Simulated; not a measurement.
# P (single layer cut from the bulk crystal) (one layer): states over the whole Brillouin zone

Is P (single layer cut from the bulk crystal) (one layer) a metal, and what do its states look like over the zone? Levels and slopes are computed on a dense mesh; the geometry is as given.

Computed with an electronic-structure code (DFT PBE, spin-orbit coupling, plane waves, PAW; levels and slopes on a dense k mesh at the converged density, unless a step's input says otherwise).

### 1 The starting structure

Symmetry: Pmna, No. 53, orthorhombic system. The conventional cell has a = 3.310 Å, b = 15.058 Å, c = 4.380 Å, α = 90.00°, β = 90.00°, γ = 90.00°. Around P (site symmetry m) lie 3 P at 2.17 to 2.20 Å.

Coordinates:

```
CELL_PARAMETERS angstrom
3.31000 0.00000 0.00000
0.00000 4.38000 0.00000
0.00000 0.00000 15.05800
ATOMIC_POSITIONS crystal
P 0.50000 0.91000 0.43166
P 0.00000 0.59000 0.43166
P 0.50000 0.09000 0.56834
P 0.00000 0.41000 0.56834
```

The structure comes from the Crystallography Open Database and is not relaxed.

### 2 The run

The input, input.yaml:

```yaml
crystal:
  lattice:
    - [3.31, 0.0, 0.0]
    - [0.0, 4.38, 0.0]
    - [0.0, 0.0, 15.058]
  atoms:
    - { symbol: P, position: [0.5, 0.91, 0.43166423] }
    - { symbol: P, position: [1.0, 0.59, 0.43166423] }
    - { symbol: P, position: [0.5, 0.09, 0.56833577] }
    - { symbol: P, position: [0.0, 0.41, 0.56833577] }
basis:
  ecutwfc: 420
kpoints:
  mp_grid: { grid: [20, 16, 1] }
hamiltonian:
  xc: pbe
scf:
  occupations: { method: gaussian, width: 0.05 }
output:
  forces: true
  eigenvalues: true
  eigenstates:
    nscf_kmesh: { grid: [34, 26, 1] }
    top_band: c12
    de_dk: true
    localisation: false
checkpoint:
  write: ck
  compress: false
  write_wavefunctions: false
  write_every: 100000
magnetization:
  noncollinear: true
  spin_orbit: true
```

Command:

```
$ dft run input.yaml --threads 1 --pin off --max-ram 3072MiB --backend cpu --events-out ev --progress --plain --runs-dir out
```

The log of the run:

```text
Warning: RAYON_NUM_THREADS=1 ignored (pool sized by the plan → 1); use --threads N
Engine: dft, x86_64-unknown-linux-gnu
Pseudopotentials: kind: paw_fr
Pseudopotential: P, paw_fr, valence charge 5, recommended cutoff 420 eV (normal), P.paw#standard-fr
Functional definition: PBE
  parameter kappa = 0.804
  parameter beta = 0.06672455060314922
  exchange = pbe_x(kappa = kappa, mu = beta*pi^2/3)
  correlation = pbe_c(beta = beta)
non-collinear run that drives no moment, with spin-orbit: no starting moment large enough to seed its density (crystal.atoms[].spin), no starting occupations that ask for one, no magnetisation constraint and no magnetic field, so the semilocal B_xc is pinned to zero
Crystal: 4 atoms, lattice volume = 218.308 Å³
Basis set: ecut = 420 eV, 4299 PW (Γ), exchange–correlation on 48×60×216 points (8 copies of the dense FFT grid, shifted against one another)
Bands: 28, of which v1, the nominal top of the filled ones, is band 20 counted from 1 (19 counted from 0)
Symmetry: 8 space group operations + 8 with time reversal
Magnetic group: BNS 53.322 (UNI 420), of the structure as read, at distance tolerance 6.0e-5 Å
k-points: 99 of 320
Projection manifold: j_resolved (fully-relativistic pseudo-atomic orbitals)
Non-local potential: P, projectors of the file, l = 0: 2, l = 1: 4, l = 2: 4
PAW form: soft (Blöchl's): semilocal exchange-correlation on the pseudo side does not see the compensation charge
PAW one-centre angular grid: P, 110 points (default); XC on 64 Gauss nodes
Initial density: superposition of atomic densities (neutral atoms: chi_scale 0, normalization atom)
Initial wavefunctions: pseudopotential atomic-orbital guess
Functional: x = pbe(κ = 0.804, μ = 0.2195149727645171), c = pbe(β = 0.06672455060314922)
SCF iter   1: F=—  HF=-3022.764121 eV  |F-HF|=—  |Δ(HF+E_count)|=         —  Δρ=2.49e-2  dr2=9.89e-1  dr2_m=0.00e0 (ungated)  ethr=3.10e-3  |M|=0.00e0 ∫|m|=0.00e0 μB  |m|>n=0.0e0 m-floor=0.0e0 τ_xc=0.0e0  β_m=0.30  ⟨swp⟩=11.3  Hψ=10919  notcnv=0
preconditioner: auto → Resta (q_TF=auto, 1.832 Å⁻¹)  ε∞=2.5  [insulator: Δε(μ)=0.931 eV  Ē_g=9.187 eV  σ=0.050 eV  W_gap=1.00  n_scr=18 (ndim 8)  ℏωp=11.2 eV  f_vac=0.565  D(μ)=0.00/eV (n_scr^D=0)  ε∞_Penn≈2.5  vacuum switching on, ρ_ref=6.1e-3 e/Å³]
spin=Noncollinear: Resta preconditioning applied to the charge; magnetization (m_x, m_y, m_z) channels mix plain (no charge-response kernel on spin).
SCF iter   2: F=—  HF=-3022.638104 eV  |F-HF|=—  |Δ(HF+E_count)|=   1.26e-1  Δρ=1.78e-2  dr2=5.04e-1  dr2_m=0.00e0 (ungated)  ethr=3.10e-3  |M|=0.00e0 ∫|m|=0.00e0 μB  |m|>n=0.0e0 m-floor=0.0e0 τ_xc=0.0e0  β_m=0.65  ⟨swp⟩=1.0  Hψ=1784  notcnv=0
SCF iter   3: F=—  HF=-3022.529538 eV  |F-HF|=—  |Δ(HF+E_count)|=   1.09e-1  Δρ=1.36e-3  dr2=4.69e-3  dr2_m=0.00e0 (ungated)  ethr=2.52e-3  |M|=0.00e0 ∫|m|=0.00e0 μB  |m|>n=0.0e0 m-floor=0.0e0 τ_xc=0.0e0  β_m=0.82  ⟨swp⟩=2.9  Hψ=2391  notcnv=0  defer=2
SCF iter   4: F=—  HF=-3022.529191 eV  |F-HF|=—  |Δ(HF+E_count)|=   3.46e-4  Δρ=3.46e-4  dr2=6.52e-4  dr2_m=0.00e0 (ungated)  ethr=2.34e-5  |M|=0.00e0 ∫|m|=0.00e0 μB  |m|>n=0.0e0 m-floor=0.0e0 τ_xc=0.0e0  β_m=0.78  ⟨swp⟩=2.9  Hψ=2839  notcnv=0  defer=312
SCF iter   5: F=—  HF=-3022.529076 eV  |F-HF|=—  |Δ(HF+E_count)|=   1.16e-4  Δρ=1.09e-4  dr2=4.12e-5  dr2_m=0.00e0 (ungated)  ethr=3.26e-6  |M|=0.00e0 ∫|m|=0.00e0 μB  |m|>n=0.0e0 m-floor=0.0e0 τ_xc=0.0e0  β_m=0.82  ⟨swp⟩=2.4  Hψ=2260  notcnv=0  defer=312
SCF iter   6: F=—  HF=-3022.529079 eV  |F-HF|=—  |Δ(HF+E_count)|=   2.89e-6  Δρ=2.98e-5  dr2=5.11e-6  dr2_m=0.00e0 (ungated)  ethr=2.06e-7  |M|=0.00e0 ∫|m|=0.00e0 μB  |m|>n=0.0e0 m-floor=0.0e0 τ_xc=0.0e0  β_m=0.81  ⟨swp⟩=2.1  Hψ=2125  notcnv=0  defer=312
SCF iter   7: F=—  HF=-3022.529079 eV  |F-HF|=—  |Δ(HF+E_count)|=   3.55e-7  Δρ=5.02e-6  dr2=7.89e-8  dr2_m=0.00e0 (ungated)  ethr=2.56e-8  |M|=0.00e0 ∫|m|=0.00e0 μB  |m|>n=0.0e0 m-floor=0.0e0 τ_xc=0.0e0  β_m=0.83  ⟨swp⟩=2.2  Hψ=2116  notcnv=0  defer=312
SCF iter   8: F=—  HF=-3022.529107 eV  |F-HF|=—  |Δ(HF+E_count)|=   2.77e-5  Δρ=6.77e-7  dr2=1.34e-9  dr2_m=0.00e0 (ungated)  ethr=3.95e-10  |M|=0.00e0 ∫|m|=0.00e0 μB  |m|>n=0.0e0 m-floor=0.0e0 τ_xc=0.0e0  β_m=0.91  ⟨swp⟩=2.7  Hψ=2915  notcnv=0  defer=312
SCF iter   9: F=—  HF=-3022.529107 eV  |F-HF|=—  |Δ(HF+E_count)|=   1.20e-9  Δρ=1.12e-7  dr2=3.57e-11  dr2_m=0.00e0 (ungated)  ethr=6.69e-12  |M|=0.00e0 ∫|m|=0.00e0 μB  |m|>n=0.0e0 m-floor=0.0e0 τ_xc=0.0e0  β_m=0.96  ⟨swp⟩=2.6  Hψ=2469  notcnv=0  defer=312
SCF iter  10: F=-3022.529107 eV  HF=-3022.529107 eV  |F-HF|=1.36e-12  |Δ(HF+E_count)|=  3.82e-11  Δρ=1.53e-8  dr2=8.71e-13  dr2_m=0.00e0 (ungated)  ethr=1.00e-12  |M|=0.00e0 ∫|m|=0.00e0 μB  |m|>n=0.0e0 m-floor=0.0e0 τ_xc=0.0e0  ⟨swp⟩=16.2  Hψ=10117  notcnv=0
SCF 1 converged in 10 iterations: F = -3022.529107 eV  dr2 = 8.71e-13
NSCF: frozen V_eff on 252 k-points
SCF converged after 10 iterations
Magnetization: |M| = 0.0000 μB,  M = (+0.0000, +0.0000, +0.0000) μB
Absolute magnetization: 0.0000 μB (∫|m|)
  site 0: m = (+0.0000, +0.0000, +0.0000) μB, |m| = 0.0000 μB  (R = 0.89 Å)
  site 1: m = (+0.0000, +0.0000, +0.0000) μB, |m| = 0.0000 μB  (R = 0.89 Å)
  site 2: m = (+0.0000, +0.0000, +0.0000) μB, |m| = 0.0000 μB  (R = 0.89 Å)
  site 3: m = (+0.0000, +0.0000, +0.0000) μB, |m| = 0.0000 μB  (R = 0.89 Å)
Free energy (F): -3022.529107 eV
Harris-Foulkes:  -3022.529107 eV  (|F-HF|=1.36e-12)
Internal energy: -3022.529107 eV  (E = F + TS)
E sigma→0 (E₀):  -3022.529107 eV
Fermi energy:    -0.243051 eV
--- Per-component energies (eV) ---
  E_band       = -142.868442
  E_kinetic    = 284.222596
  E_local      = -3579.932666  (includes V_loc(G=0)·N_el)
  E_nonlocal   = 136.268668
  E_hartree    = 1645.205720
  E_xc         = -246.440381
  E_vxc        = -243.550274  (∫ρ·V_xc dr)
  E_paw        = -2277.568957  (= ΣΔE_a)
  E_vpaw       = -30.288244  (= ΣTr[D̂ρ^β])
  E_aug_tail   = 0.000012  (compensation charges beyond the density's cutoff)
  E_ewald      = 1015.715902
  E_smearing   = -0.000000  (= −TS)
  E_closure    = 0.000000  (closes the sum)
  Σ components = -3022.529107   (vs F -3022.529107, Δ=0.00e0)
--- Forces (eV/Å), atoms counted from 1 ---
  atom   1  P      0.00000000     0.80162271    -0.53913393
  atom   2  P     -0.00000000    -0.80162271    -0.53913393
  atom   3  P     -0.00000000    -0.80162271     0.53913393
  atom   4  P      0.00000000     0.80162271     0.53913393
  max |Σ_I F_I| component: 2.22e-16 eV/Å
--- Band table (eV; the first three rows and the last of 99) ---
  k-point 0: bands = ["-16.3268", "-16.3268", "-13.5878", "-13.5878", "-9.8920", "-9.8920", "-6.7431", "-6.7431", "-5.5078", "-5.5078", "-4.9907", "-4.9907", "-4.8270", "-4.8270", "-3.0724", "-3.0724", "-2.4425", "-2.4425", "-0.6611", "-0.6611", "0.1385", "0.1385", "0.3724", "0.3724", "1.5709", "1.5709", "2.6722", "2.6722"]
  k-point 1: bands = ["-16.3052", "-16.3052", "-13.6133", "-13.6133", "-9.9184", "-9.9184", "-6.8253", "-6.8253", "-5.4079", "-5.4079", "-5.0004", "-5.0004", "-4.8103", "-4.8103", "-3.0855", "-3.0855", "-2.3193", "-2.3193", "-0.8503", "-0.8503", "0.2479", "0.2479", "0.4506", "0.4506", "1.5331", "1.5331", "2.6417", "2.6417"]
  k-point 2: bands = ["-16.2406", "-16.2406", "-13.6913", "-13.6913", "-9.9791", "-9.9791", "-7.0586", "-7.0586", "-5.1271", "-5.1271", "-4.9981", "-4.9981", "-4.7602", "-4.7602", "-3.1254", "-3.1254", "-2.0021", "-2.0021", "-1.2336", "-1.2336", "0.3667", "0.3667", "0.7185", "0.7185", "1.4219", "1.4219", "2.5640", "2.5640"]
  k-point 98: bands = ["-13.0104", "-13.0104", "-13.0055", "-13.0055", "-10.9934", "-10.9934", "-10.9909", "-10.9909", "-6.0245", "-6.0245", "-6.0011", "-6.0011", "-5.5924", "-5.5924", "-5.5827", "-5.5827", "-1.9675", "-1.9675", "-1.9456", "-1.9456", "1.5848", "1.5848", "1.5954", "1.5954", "3.7534", "3.7534", "3.7608", "3.7608"]
```

It took 6 min on 1 thread of Intel Xeon 6975P-C (Granite Rapids), shared host; peak memory 1.9 GiB.

The time includes the short passes below, which read the saved density.

### 3 Levels on the dense mesh

Levels at named points, in eV from the valence-band top, on the 34×26×1 mesh:

```tsv
band	Γ	X	Z	U	lowest	highest
20	-0.04	-2.21	-1.31	-1.32	-2.21	0.00
19	-0.04	-2.21	-1.31	-1.32	-2.21	0.00
21	0.76	1.31	1.70	2.21	0.76	2.98
22	0.76	1.31	1.70	2.21	0.76	2.98
23	0.99	1.31	1.70	2.22	0.99	3.25
24	0.99	1.31	1.70	2.22	0.99	3.25
```

### 4 Curvature at the band extrema

A second pass solves small stars of points around each extremum from the saved density; its log was not kept.

The input, input.yaml:

```yaml
crystal:
  lattice:
    - [3.31, 0.0, 0.0]
    - [0.0, 4.38, 0.0]
    - [0.0, 0.0, 15.058]
  atoms:
    - { symbol: P, position: [0.5, 0.91, 0.43166423] }
    - { symbol: P, position: [1.0, 0.59, 0.43166423] }
    - { symbol: P, position: [0.5, 0.09, 0.56833577] }
    - { symbol: P, position: [0.0, 0.41, 0.56833577] }
basis:
  ecutwfc: 420
kpoints:
  mp_grid: { grid: [20, 16, 1] }
hamiltonian:
  xc: pbe
scf:
  occupations: { method: gaussian, width: 0.05 }
checkpoint:
  read: start.run
  post_process_only: true
magnetization:
  noncollinear: true
  spin_orbit: true
output:
  eigenstates:
    kpoints:
      - [0.0771355, 0.0, 0.0]
      - [0.0834572, 0.0, 0.0]
      - [0.0708139, 0.0, 0.0]
      - [0.0771355, 0.0083652, 0.0]
      - [0.0771355, -0.0083652, 0.0]
      - [0.0, 0.3237904, 0.0]
      - [0.0063216, 0.3237904, 0.0]
      - [-0.0063216, 0.3237904, 0.0]
      - [0.0, 0.3321556, 0.0]
      - [0.0, 0.3154252, 0.0]
      - [0.0, 0.0, 0.0]
      - [0.0063216, 0.0, 0.0]
      - [-0.0063216, 0.0, 0.0]
      - [0.0, 0.0083652, 0.0]
      - [0.0, -0.0083652, 0.0]
      - [0.3141816, 0.0, 0.0]
      - [0.3205032, 0.0, 0.0]
      - [0.3078599, 0.0, 0.0]
      - [0.3141816, 0.0083652, 0.0]
      - [0.3141816, -0.0083652, 0.0]
      - [-0.5, 0.1090934, 0.0]
      - [-0.4936784, 0.1090934, 0.0]
      - [-0.5063216, 0.1090934, 0.0]
      - [-0.5, 0.1174586, 0.0]
      - [-0.5, 0.1007282, 0.0]
    top_band: c12
    de_dk: true
```

Valence band: two equivalent maxima on the Γ–X line, principal masses 0.13 and 0.79 mₑ; two equivalent maxima on the Γ–Z line, 0.42 eV below the edge, principal masses 0.20 and 0.70 mₑ.

Conduction band: one minimum at Γ, principal masses 0.20 and 1.20 mₑ; two equivalent minima on the Γ–X line, 0.34 eV above the edge, principal masses 0.21 and 0.34 mₑ; two equivalent minima on the X–U line, 0.41 eV above the edge, principal masses 0.29 and 0.37 mₑ.

### 5 Summary of results

| quantity | value |
| --- | --- |
| gap | 0.76 eV, indirect |
| valence top | two equivalent maxima on the Γ–X line, principal masses 0.13 and 0.79 mₑ |
| conduction bottom | one minimum at Γ, principal masses 0.20 and 1.20 mₑ |

**Reading.** The gap is indirect, 0.76 eV at this level of theory, which underestimates gaps. It is nearly direct: the smallest vertical gap, on the Γ–X line, is only 0.80 eV, so the kind of gap isn't settled at this level. Forces reach 1.0 eV/Å in this unrelaxed cell, so it is far from equilibrium and the bands are not those of the real compound.
